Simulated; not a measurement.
# Cis-Fe(H2O)2(hfac)2 (C₁₀H₆F₁₂FeO₆) (quintet): single points with varied inputs

Aim: run cis-Fe(H2O)2(hfac)2 (C₁₀H₆F₁₂FeO₆) (quintet) under a spread of inputs, and see what each costs and gives.

Program: an electronic-structure code, Gaussian basis. Level of theory: the settings change from run to run. These are calculated values, not measurements.

1 further run of the same task is left out (it didn't finish).

**1. The geometry**

An earlier PBE-D4/def2-SVP relaxation fixed the geometry.

35 atoms, charge 0, spin multiplicity 5.

Atoms are counted from 1 here; the program's logs count them from 0.

Bond lengths: Fe1–O2 2.236 Å, Fe1–O5 2.330 Å, Fe1–O8 1.971 Å, Fe1–O20 2.033 Å, Fe1–O22 2.049 Å, Fe1–O34 1.995 Å, O2–H3 0.981 Å, O2–H4 0.982 Å, O5–H6 0.987 Å, O5–H7 0.976 Å, O8–C9 1.272 Å, C9–C10 1.540 Å, C9–C14 1.412 Å, C10–F11 1.349 Å, C10–F12 1.348 Å, C10–F13 1.352 Å, C14–C15 1.401 Å, C14–H21 1.095 Å and more. Angles: O2–Fe1–O5 75.5°, O2–Fe1–O8 97.7°, O2–Fe1–O20 89.1°, O2–Fe1–O22 75.2°, O2–Fe1–O34 158.4°, O5–Fe1–O8 158.9°, O5–Fe1–O20 71.4°, O5–Fe1–O22 89.3°, O5–Fe1–O34 91.8°, O8–Fe1–O20 88.7°, O8–Fe1–O22 108.5°, O8–Fe1–O34 100.0°, O20–Fe1–O22 157.9°, O20–Fe1–O34 103.6°, O22–Fe1–O34 87.4°, Fe1–O2–H3 96.6°, Fe1–O2–H4 95.1°, H3–O2–H4 102.6° and more.

**2. revPBE/pcseg-2**

This run has atoms shaken by 0.03 Å, density fitting with def2-universal-jkfit, a grid of angular degree 23, the search for lower states set to off.

The input, in.yaml:

```yaml
crystal:
  periodic: [false, false, false]
  atoms:
    - {symbol: Fe, position_ang: [0.312597, 0.025578, 0.467510]}
    - {symbol: O, position_ang: [0.566460, -0.470115, 2.671828]}
    - {symbol: H, position_ang: [1.517014, -0.357608, 2.729663]}
    - {symbol: H, position_ang: [0.432442, -1.437384, 2.593517]}
    - {symbol: O, position_ang: [2.613630, 0.234550, 0.872095]}
    - {symbol: H, position_ang: [2.428061, 1.178333, 0.819464]}
    - {symbol: H, position_ang: [3.100271, 0.088855, 0.120630]}
    - {symbol: O, position_ang: [-1.641026, 0.361436, 0.483598]}
    - {symbol: C, position_ang: [-2.176232, 1.439832, 0.637183]}
    - {symbol: C, position_ang: [-3.753294, 1.334452, 0.627978]}
    - {symbol: F, position_ang: [-4.208710, 0.494043, 1.602593]}
    - {symbol: F, position_ang: [-4.196992, 0.843336, -0.500720]}
    - {symbol: F, position_ang: [-4.329004, 2.550896, 0.811357]}
    - {symbol: C, position_ang: [-1.634723, 2.722607, 0.945822]}
    - {symbol: C, position_ang: [-0.189275, 2.848695, 1.008089]}
    - {symbol: C, position_ang: [0.439213, 4.237405, 1.249067]}
    - {symbol: F, position_ang: [1.238686, 4.556025, 0.219569]}
    - {symbol: F, position_ang: [1.081555, 4.181797, 2.397916]}
    - {symbol: F, position_ang: [-0.561742, 5.156321, 1.314852]}
    - {symbol: O, position_ang: [0.656155, 1.949756, 0.838398]}
    - {symbol: H, position_ang: [-2.248201, 3.521755, 1.012770]}
    - {symbol: O, position_ang: [0.536815, -2.091267, 0.629771]}
    - {symbol: C, position_ang: [0.663175, -2.902351, -0.382629]}
    - {symbol: C, position_ang: [0.770030, -4.381539, 0.096395]}
    - {symbol: F, position_ang: [1.757506, -4.592124, 0.943755]}
    - {symbol: F, position_ang: [0.886238, -5.225353, -0.934052]}
    - {symbol: F, position_ang: [-0.440014, -4.732708, 0.732630]}
    - {symbol: C, position_ang: [0.756202, -2.657489, -1.669326]}
    - {symbol: C, position_ang: [0.735797, -1.258804, -2.162505]}
    - {symbol: C, position_ang: [0.790299, -1.041724, -3.748748]}
    - {symbol: F, position_ang: [1.990918, -0.242946, -3.924283]}
    - {symbol: F, position_ang: [-0.270680, -0.259829, -4.167476]}
    - {symbol: F, position_ang: [0.973541, -2.136620, -4.382696]}
    - {symbol: O, position_ang: [0.651776, -0.201021, -1.474075]}
    - {symbol: H, position_ang: [0.909090, -3.448716, -2.432334]}
basis:
  gaussian: {orbitals: pcseg-2, fitting: {mean_field: def2-universal-jkfit}, final_grid: {core_spheres: 8, valence_spheres: 7, degree: 23}}
magnetization: {spin_polarized: true, initial_magnetization: 4}
hamiltonian: {xc: {name: revPBE}}
scf: {lower_state_search: off}
output: {forces: true}
```

Launch:

```sh
$ dft run in.yaml --threads 2 --pin off --events-out ev --progress --plain --max-ram 22528MiB --backend cuda --devices 0, --max-vram 18GiB
```

Log (excerpt; [...] marks lines left out):

```text
Functional definition: revPBE
  name "revPBE"
  cite "Zhang & Yang, Phys. Rev. Lett. 80, 890 (1998) doi:10.1103/PhysRevLett.80.890"
  cite "Perdew, Burke & Ernzerhof, Phys. Rev. Lett. 77, 3865 (1996) doi:10.1103/PhysRevLett.77.3865"
[...]
2508 factors; integrals over basis functions are off by at most 9.6e-1 eV
[...]
mean field -89745.90955859 eV, -3298.1013443159 hartree, gradient 5.3e-6 eV, S^2 6.088935; 0 other end points of the search recorded, 0 dependent functions left out
[...]
reference -89745.90966585 eV, -3298.1013482577 hartree; 126, 122 occupied and 854, 858 virtual orbitals, 2508 factors
Total energy: -89745.90966585 eV, -3298.1013482577 hartree
Atom 0 at     0.312597     0.025578     0.467510 Å, force     0.032428    -1.146229     0.267125 eV/Å
Atom 1 at     0.566460    -0.470115     2.671828 Å, force    -0.831018    -0.132820     0.147288 eV/Å
Atom 2 at     1.517014    -0.357608     2.729663 Å, force     0.668748    -0.031887     0.164701 eV/Å
Atom 3 at     0.432442    -1.437384     2.593517 Å, force     0.073731     0.212194     0.037471 eV/Å
Atom 4 at     2.613630     0.234550     0.872095 Å, force    -1.578301     0.365583     2.817107 eV/Å
Atom 5 at     2.428061     1.178333     0.819464 Å, force    -0.058425     0.790697     0.289726 eV/Å
Atom 6 at     3.100271     0.088855     0.120630 Å, force     2.228715    -1.010457    -3.163303 eV/Å
[...]
Atom 20 at    -2.248201     3.521755     1.012770 Å, force    -1.775123     2.527068     0.360644 eV/Å
Atom 21 at     0.536815    -2.091267     0.629771 Å, force    -0.001404     0.098658    -0.984340 eV/Å
Atom 22 at     0.663175    -2.902351    -0.382629 Å, force     0.023341    -1.062964     4.936643 eV/Å
Atom 23 at     0.770030    -4.381539     0.096395 Å, force    -2.296113     0.304807    -0.212054 eV/Å
Atom 24 at     1.757506    -4.592124     0.943755 Å, force     0.872974    -0.088139     0.795018 eV/Å
Atom 25 at     0.886238    -5.225353    -0.934052 Å, force     0.329970    -0.746999    -0.625935 eV/Å
Atom 26 at    -0.440014    -4.732708     0.732630 Å, force     0.847679     0.278069    -0.165055 eV/Å
Atom 27 at     0.756202    -2.657489    -1.669326 Å, force     0.467470     2.648845    -4.963704 eV/Å
Atom 28 at     0.735797    -1.258804    -2.162505 Å, force    -0.476656    -1.313749    -0.378601 eV/Å
Atom 29 at     0.790299    -1.041724    -3.748748 Å, force     1.313032     3.509402     3.069106 eV/Å
Atom 30 at     1.990918    -0.242946    -3.924283 Å, force    -1.360674    -0.701978    -0.277635 eV/Å
Atom 31 at    -0.270680    -0.259829    -4.167476 Å, force     0.881605    -1.140834    -0.179229 eV/Å
Atom 32 at     0.973541    -2.136620    -4.382696 Å, force    -0.397607    -1.676393    -1.854972 eV/Å
Atom 33 at     0.651776    -0.201021    -1.474075 Å, force    -0.070685    -0.478787    -0.500506 eV/Å
Atom 34 at     0.909090    -3.448716    -2.432334 Å, force    -0.210923     0.489886     0.702001 eV/Å
Dipole moment:     0.836011     0.013630     0.042295 e Å
Checks for a lower state left out: stability, starts, cluster_reference, orbital_swaps, neighbouring_geometries, increment
```

Wall time 13 s (1 × H100 (card shared with other runs) with 2 threads of AMD EPYC 7R13, shared host).

Largest force 5.646 eV/Å, dipole 4.02 D, ⟨S²⟩ 6.089.

**3. LC-wPBE/def2-TZVP**

This run has restricted open-shell orbitals, density fitting with def2-universal-jkfit, a point charge of 1.00 e beside it.

The input, in.yaml:

```yaml
crystal:
  periodic: [false, false, false]
  atoms:
    - {symbol: Fe, position_ang: [0.295297, -0.062962, 0.483026]}
    - {symbol: O, position_ang: [0.552862, -0.471801, 2.666252]}
    - {symbol: H, position_ang: [1.526259, -0.352300, 2.689955]}
    - {symbol: H, position_ang: [0.458555, -1.446189, 2.584662]}
    - {symbol: O, position_ang: [2.575617, 0.223531, 0.864236]}
    - {symbol: H, position_ang: [2.431794, 1.198444, 0.815337]}
    - {symbol: H, position_ang: [3.136517, 0.005972, 0.096120]}
    - {symbol: O, position_ang: [-1.637186, 0.323844, 0.513496]}
    - {symbol: C, position_ang: [-2.227757, 1.435072, 0.699209]}
    - {symbol: C, position_ang: [-3.763635, 1.346475, 0.635288]}
    - {symbol: F, position_ang: [-4.219964, 0.506493, 1.586548]}
    - {symbol: F, position_ang: [-4.152243, 0.870449, -0.564267]}
    - {symbol: F, position_ang: [-4.354204, 2.547900, 0.820791]}
    - {symbol: C, position_ang: [-1.617044, 2.686030, 0.938149]}
    - {symbol: C, position_ang: [-0.224280, 2.833738, 0.985326]}
    - {symbol: C, position_ang: [0.387032, 4.219914, 1.238841]}
    - {symbol: F, position_ang: [1.227692, 4.548114, 0.233836]}
    - {symbol: F, position_ang: [1.104676, 4.204363, 2.384533]}
    - {symbol: F, position_ang: [-0.544181, 5.189100, 1.341400]}
    - {symbol: O, position_ang: [0.648662, 1.906484, 0.841817]}
    - {symbol: H, position_ang: [-2.250134, 3.568589, 1.078099]}
    - {symbol: O, position_ang: [0.554593, -2.091342, 0.608266]}
    - {symbol: C, position_ang: [0.677560, -2.921709, -0.355619]}
    - {symbol: C, position_ang: [0.730035, -4.391045, 0.097781]}
    - {symbol: F, position_ang: [1.757810, -4.569814, 0.957871]}
    - {symbol: F, position_ang: [0.893939, -5.247513, -0.931607]}
    - {symbol: F, position_ang: [-0.408595, -4.719877, 0.741363]}
    - {symbol: C, position_ang: [0.774835, -2.618291, -1.722768]}
    - {symbol: C, position_ang: [0.718050, -1.287820, -2.190393]}
    - {symbol: C, position_ang: [0.837176, -1.013486, -3.701003]}
    - {symbol: F, position_ang: [1.936212, -0.264009, -3.943821]}
    - {symbol: F, position_ang: [-0.236917, -0.332686, -4.141232]}
    - {symbol: F, position_ang: [0.942153, -2.149659, -4.423974]}
    - {symbol: O, position_ang: [0.580522, -0.239632, -1.483292]}
    - {symbol: H, position_ang: [0.888290, -3.434366, -2.444223]}
basis:
  gaussian: {orbitals: def2-TZVP, fitting: {mean_field: def2-universal-jkfit}, point_charges: [{charge: 1.00, position_ang: [6.175, 0.743, 0.246]}]}
magnetization: {spin_polarized: false, initial_magnetization: 4}
hamiltonian: {xc: {name: LC-wPBE}}
```

The command is unchanged.

Log (excerpt; [...] marks lines left out):

```text
Functional definition: LC-wPBE
  name "LC-wPBE"
  cite "Vydrov & Scuseria, J. Chem. Phys. 125, 234109 (2006) doi:10.1063/1.2409292"
  cite "Heyd & Scuseria, J. Chem. Phys. 120, 7274 (2004) doi:10.1063/1.1668634"
  cite "Ernzerhof & Perdew, J. Chem. Phys. 109, 3313 (1998) doi:10.1063/1.476928"
  cite "Perdew, Burke & Ernzerhof, Phys. Rev. Lett. 77, 3865 (1996) doi:10.1103/PhysRevLett.77.3865"
  parent pbe
[...]
2508 factors; integrals over basis functions are off by at most 1.6e0 eV
2508 factors; integrals over basis functions are off by at most 9.5e-7 eV
[...]
mean field -89729.63873439 eV, -3297.5034025553 hartree, gradient 1.2e-5 eV, S^2 6.000000; 8 other end points of the search recorded, 0 dependent functions left out
reference -89729.63873440 eV, -3297.5034025557 hartree; 126, 122 occupied and 823, 827 virtual orbitals, 2508 factors
Total energy: -89729.63873440 eV, -3297.5034025557 hartree
```

Wall time 57 s (1 × H100 (card shared with other runs) with 2 threads of AMD EPYC 7R13, shared host); peak host memory 1.6 GiB.

**4. wPBEh/def2-TZVPP**

Set apart from the defaults: atoms shaken by 0.03 Å, density fitting with def2-universal-jkfit.

The input, in.yaml:

```yaml
crystal:
  periodic: [false, false, false]
  atoms:
    - {symbol: Fe, position_ang: [0.296503, -0.062712, 0.458632]}
    - {symbol: O, position_ang: [0.512545, -0.497398, 2.632614]}
    - {symbol: H, position_ang: [1.531508, -0.338934, 2.691049]}
    - {symbol: H, position_ang: [0.452758, -1.467186, 2.603964]}
    - {symbol: O, position_ang: [2.548676, 0.240087, 0.859415]}
    - {symbol: H, position_ang: [2.461269, 1.143962, 0.789961]}
    - {symbol: H, position_ang: [3.135712, 0.019067, 0.049073]}
    - {symbol: O, position_ang: [-1.631196, 0.320299, 0.573826]}
    - {symbol: C, position_ang: [-2.188528, 1.416711, 0.777311]}
    - {symbol: C, position_ang: [-3.739878, 1.323272, 0.608889]}
    - {symbol: F, position_ang: [-4.238206, 0.445528, 1.586471]}
    - {symbol: F, position_ang: [-4.136232, 0.815263, -0.576638]}
    - {symbol: F, position_ang: [-4.389051, 2.571782, 0.824459]}
    - {symbol: C, position_ang: [-1.563541, 2.691541, 0.976285]}
    - {symbol: C, position_ang: [-0.270421, 2.859304, 1.021742]}
    - {symbol: C, position_ang: [0.409736, 4.217190, 1.254519]}
    - {symbol: F, position_ang: [1.195083, 4.512397, 0.263860]}
    - {symbol: F, position_ang: [1.098349, 4.191513, 2.341950]}
    - {symbol: F, position_ang: [-0.555612, 5.190020, 1.361532]}
    - {symbol: O, position_ang: [0.657297, 1.883237, 0.862276]}
    - {symbol: H, position_ang: [-2.276949, 3.567099, 1.101440]}
    - {symbol: O, position_ang: [0.608216, -2.086032, 0.626205]}
    - {symbol: C, position_ang: [0.670131, -2.875915, -0.313802]}
    - {symbol: C, position_ang: [0.745655, -4.377136, 0.073514]}
    - {symbol: F, position_ang: [1.757935, -4.603185, 0.972155]}
    - {symbol: F, position_ang: [0.877822, -5.198897, -0.858097]}
    - {symbol: F, position_ang: [-0.394197, -4.736476, 0.761794]}
    - {symbol: C, position_ang: [0.770134, -2.620291, -1.702253]}
    - {symbol: C, position_ang: [0.740125, -1.315970, -2.177450]}
    - {symbol: C, position_ang: [0.818946, -1.012369, -3.719512]}
    - {symbol: F, position_ang: [1.935026, -0.266212, -3.893064]}
    - {symbol: F, position_ang: [-0.187095, -0.366201, -4.121634]}
    - {symbol: F, position_ang: [0.885064, -2.153630, -4.401304]}
    - {symbol: O, position_ang: [0.594647, -0.246355, -1.525560]}
    - {symbol: H, position_ang: [0.913933, -3.435848, -2.428267]}
basis:
  gaussian: {orbitals: def2-TZVPP, fitting: {mean_field: def2-universal-jkfit}}
magnetization: {spin_polarized: true, initial_magnetization: 4}
hamiltonian: {xc: {name: wPBEh}}
scf: {omitted_lower_state_checks: [starts]}
output: {forces: true}
```

Launched as before.

Log (excerpt; [...] marks lines left out):

```text
Functional definition: wPBEh
  name "wPBEh"
  cite "Heyd, Scuseria & Ernzerhof, J. Chem. Phys. 118, 8207 (2003) doi:10.1063/1.1564060"
  cite "Krukau, Vydrov, Izmaylov & Scuseria, J. Chem. Phys. 125, 224106 (2006) doi:10.1063/1.2404663"
  cite "Heyd & Scuseria, J. Chem. Phys. 120, 7274 (2004) doi:10.1063/1.1668634"
  cite "Ernzerhof & Perdew, J. Chem. Phys. 109, 3313 (1998) doi:10.1063/1.476928"
  cite "Perdew, Burke & Ernzerhof, Phys. Rev. Lett. 77, 3865 (1996) doi:10.1103/PhysRevLett.77.3865"
  parent pbe
[...]
2508 factors; integrals over basis functions are off by at most 1.6e0 eV
2508 factors; integrals over basis functions are off by at most 1.8e-7 eV
[...]
mean field -89710.42055042 eV, -3296.7971473210 hartree, gradient 1.5e-5 eV, S^2 6.051383; 0 other end points of the search recorded, 0 dependent functions left out
[...]
Atom 26 at    -0.394197    -4.736476     0.761794 Å, force     0.507365     0.623918    -0.480591 eV/Å
Atom 27 at     0.770134    -2.620291    -1.702253 Å, force     0.112945    -0.301536     0.269682 eV/Å
Atom 28 at     0.740125    -1.315970    -2.177450 Å, force    -0.515069     1.213400    -0.701451 eV/Å
Atom 29 at     0.818946    -1.012369    -3.719512 Å, force     2.245840    -1.685815     2.636795 eV/Å
Atom 30 at     1.935026    -0.266212    -3.893064 Å, force    -0.238238    -0.452030    -0.557997 eV/Å
Atom 31 at    -0.187095    -0.366201    -4.121634 Å, force    -2.284771     1.732991    -1.012363 eV/Å
Atom 32 at     0.885064    -2.153630    -4.401304 Å, force     0.548891    -0.101171    -0.586675 eV/Å
Atom 33 at     0.594647    -0.246355    -1.525560 Å, force     0.081402    -0.729238     0.058186 eV/Å
Atom 34 at     0.913933    -3.435848    -2.428267 Å, force    -0.222164     0.506602     0.683400 eV/Å
Dipole moment:     0.765135    -0.063334     0.001632 e Å
Checks for a lower state left out: starts
```

Run time: 40 s. Hardware: 1 × H100 (card shared with other runs) with 2 threads of AMD EPYC 7R13, shared host; peak host memory 2.4 GiB.

Largest force 6.543 eV/Å, dipole 3.69 D, ⟨S²⟩ 6.051.

(Continued in part 2 of 2.)
